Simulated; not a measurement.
# C (graphite type): how the settings move a single-point run

How sensitive is a single-point run of C (graphite type) to its settings? A reference run comes first, then one run with altered input.

Program: an electronic-structure code. Level of theory: reference: DFT, PBE, PAW with the program's default frozen-core files, scalar-relativistic. These are calculated values, not measurements.

## 1. The starting structure

It takes space group P6_3/mmc (No. 194, hexagonal). The conventional cell has a = 2.464 Å, b = 2.464 Å, c = 7.488 Å, α = 90.00°, β = 90.00°, γ = 120.00°. C (site symmetry -6m2) has 3 C at 1.42 Å as nearest neighbours.

Structure file:

```
CELL_PARAMETERS angstrom
2.46448 0.00000 0.00000
-1.23224 2.13430 0.00000
0.00000 0.00000 7.48818
ATOMIC_POSITIONS crystal
C 0.00000 0.00000 0.25000
C 0.00000 0.00000 0.75000
C 0.33333 0.66667 0.25000
C 0.66667 0.33333 0.75000
```

## 2. Reference

The input, input.yaml:

```yaml
crystal:
  lattice:
    - [2.4644764848, 0.0, 0.0]
    - [-1.2322382424, 2.1342992429, 0.0]
    - [0.0, 0.0, 7.4881843723]
  atoms:
    - { symbol: C, position: [0.0, 0.0, 0.25] }
    - { symbol: C, position: [0.0, 0.0, 0.75] }
    - { symbol: C, position: [0.3333333333, 0.6666666667, 0.25] }
    - { symbol: C, position: [0.6666666667, 0.3333333333, 0.75] }
kpoints:
  mp_grid: { grid: [15, 15, 5] }
  band_path:
    path:
      - [0.0, 0.0, 0.0]
      - [0.5, 0.0, 0.0]
      - [0.3333333333, 0.3333333333, 0.0]
      - [0.0, 0.0, 0.0]
      - [0.0, 0.0, 0.5]
      - [0.5, 0.0, 0.5]
      - [0.3333333333, 0.3333333333, 0.5]
      - [0.0, 0.0, 0.5]
      - [0.5, 0.0, 0.5]
    npoints: 8
scf:
  occupations: { method: fermi_dirac, width: 0.1 }
hamiltonian:
  xc: pbe
  pseudopotentials: { kind: paw }
output:
  forces: true
  stress: true
  eigenvalues: true
  populations: true
  dos: { projected: true, de: 0.2, e_range: [-14, 8] }
  write_density: true
  write_potential: true
  elf: true
  volumetric_format: npy
```

Run with:

```sh
> dft run input.yaml --threads 1 --pin off --max-ram 3072MiB --backend cpu --events-out ev --progress --plain --runs-dir out
```

## 3. Variant: starting moments, scf.algorithm direct_min, pseudopotentials.source jth, spin_polarized true

The input, input.yaml:

```yaml
crystal:
  lattice:
    - [2.4644764848, 0.0, 0.0]
    - [-1.2322382424, 2.1342992429, 0.0]
    - [0.0, 0.0, 7.4881843723]
  atoms:
    - { symbol: C, position: [0.0, 0.0, 0.25], spin: 0.2 }
    - { symbol: C, position: [0.0, 0.0, 0.75], spin: 0.2 }
    - { symbol: C, position: [0.3333333333, 0.6666666667, 0.25], spin: 0.2 }
    - { symbol: C, position: [0.6666666667, 0.3333333333, 0.75], spin: 0.2 }
kpoints:
  mp_grid: { grid: [15, 15, 5] }
scf:
  occupations: { method: fermi_dirac, width: 0.1 }
  algorithm: direct_min
hamiltonian:
  xc: pbe
  pseudopotentials: { kind: paw, source: jth }
output:
  forces: true
  stress: true
  eigenvalues: true
magnetization:
  spin_polarized: true
```

What does the calculation give? Wanted: for each run, ending; energy change; pressure; gap; force.

The runs gave:

| run | ending | energy change | pressure (GPa) | gap (eV) | force (eV/Å) | cycles | time |
| --- | --- | --- | --- | --- | --- | --- | --- |
| reference | converged | - | 0.8 | 0.00 | 0.00 | 6 | 3.5 s |
| 1: starting moments, scf.algorithm direct_min, pseudopotentials.source jth, spin_polarized true | converged | not comparable | 0.5 | 0.00 | 0.00 | 13 | 39 s |

Times don't compare one to one where runs were asked for different outputs or read a saved state (see the inputs); cycles may leave out searches for a lower state.

Residual by cycle in the longest SCF loop of each run; runs are numbered as in the table. The quantity is the density residual dr2, in eV.

| cycle | reference | run 1 |
| --- | --- | --- |
| 1 | 0.00615 | 5.29 |
| 2 | 0.00294 | 3.21 |
| 3 | 4.7e-5 | 0.106 |
| 4 | 5.4e-5 | 0.0269 |
| 5 | 3.1e-7 | 5.0e-4 |
| 6 | 4.3e-9 | 9.9e-5 |
| 8 | - | 3.0e-7 |
| 9 | - | 1.6e-8 |
| 10 | - | 1.6e-9 |
| 11 | - | 3.0e-10 |
| 12 | - | 1.6e-11 |
| 13 | - | 1.6e-11 |

**Reading.** Total energies don't compare across a change of potentials; the pressure goes from 0.8 to 0.5 GPa. The spin polarisation changed too.

**Sources of the measured values.**

The room-temperature lattice constants, quoted from earlier experiment, are a = 2.462 Å and c = 6.707 Å [6]. X-ray diffraction on SP-1 graphite powder gives a layer spacing of 3.36 Å [8], within 0.01 Å of half that c. A static calculation should be compared with a shorter c: cooling to low temperature removes roughly 0.04 Å, and zero-point motion accounts for a further small expansion. The in-plane constant hardly changes on cooling.

The interlayer energy scatters widely, partly because its definition varies. Thermal desorption of polyaromatic hydrocarbons gives a binding energy of 52 ± 5 meV per carbon atom, which the source identifies with the interlayer cohesive energy; it derives a cleavage energy of 61 ± 5 meV/atom from this [7]. Earlier results quoted there are 43 ± 5 meV/atom from heats of wetting and 35 meV/atom from the radial deformation of multi-wall nanotubes [7]. All these routes are indirect.

Force microscopy at 22 °C in ambient air gives average cohesion energies of 0.328 ± 0.028 J/m² for normal separation and 0.361 ± 0.014 J/m² for shear; the source suggests that friction may slightly raise the shear value [4]. Earlier measurements on micrometre-sized square mesas, quoted there, gave 0.35 and 0.37 ± 0.01 J/m², while one on much smaller circular mesas was about a third lower [4]. Energies of 0.33 to 0.37 J/m² correspond to roughly 54 to 61 meV per surface atom. They belong beside a calculated cleavage energy, not the slightly smaller cost of removing one layer.

Inelastic x-ray scattering on a single crystallite of a natural flake, with a total resolution of 3 meV, places the E2g LO mode at 196.0 meV and the B2g out-of-plane optical mode at 107.6 meV, both near Γ [3]. The out-of-phase layer mode ZO′ lies at 13.6 and 23.3 meV at 0.16 and 0.4 of the way from Γ to M [3]. Extrapolation to Γ falls about 3 meV below the 15.7 meV quoted from neutron scattering, which the source regards as agreement [3]. The two finite-wavevector points make the more direct test of a calculated dispersion.

For the electronic structure, valence-band photoemission from HOPG shows features near 3.0 eV (2p-π), 6.0 eV (2p-σ+π), 8.0 eV (2p-σ) and 10.0 eV (2s-σ) [9]. These suit comparison with a cross-section-weighted density of states, not with band energies at a single k-point. The C 1s binding energy is 284.4 ± 0.05 eV [2]. Room-temperature absorption at the carbon K edge of HOPG has π* and σ* resonances around 285 and 292 eV [5]; the core hole pulls spectral weight to lower energy than in the ground-state density of empty states.

Ellipsometry on HOPG at 23 K and 543.5 nm gives n = 2.645 ± 0.030 and k = 0.964 ± 0.037 [1]. The source lists literature values from 2.15 to 2.73 for n and from 0.57 to 1.94 for k, so k in particular is poorly settled. These are effective isotropic constants, so neither should be equated with a calculated in-plane component.

Sources

[1] "Ellipsometry with polarisation analysis at cryogenic temperatures inside a vacuum chamber" (2013, arXiv:1307.5879)
[2] "Highly Boron-Doped Graphite and Diamond Synthesized From Adamantane and Ortho-Carborane under High Pressure" (2021, arXiv:2108.04709)
[3] "The phonon dispersion of graphite by inelastic x-ray scattering" (2007, arXiv:0705.2418)
[4] "Direct measurements of interfacial adhesion in 2D materials and van der Waals heterostructures in ambient air" (2020, doi:10.1038/s41467-020-19411-7)
[5] "Defect-induced magnetism in graphite through neutron irradiation" (2014, arXiv:1410.1308)
[6] "Defect topology and annihilation by cooperative cascading movement of atoms in highly neutron irradiated graphite" (2020, arXiv:2002.05975)
[7] "The interlayer cohesive energy of graphite from thermal desorption of polyaromatic hydrocarbons" (2003, arXiv:cond-mat/0308451)
[8] "Reversible Fluorination of Graphene: towards a Two-Dimensional Wide Bandgap Semiconductor" (2010, arXiv:1005.0113)
[9] "Chemical Modification of Graphene Oxide by Nitrogenation: An X-ray Absorption and Emission Spectroscopy Study" (2017, doi:10.1038/srep42235)

Cost: of two timed runs behind this (inputs of 4 atoms), the shorter took 3.5 s of wall time and the longer 39 s, on one thread of Arm Neoverse V1. The hosts were shared, so the times are rough. The program was a development build.
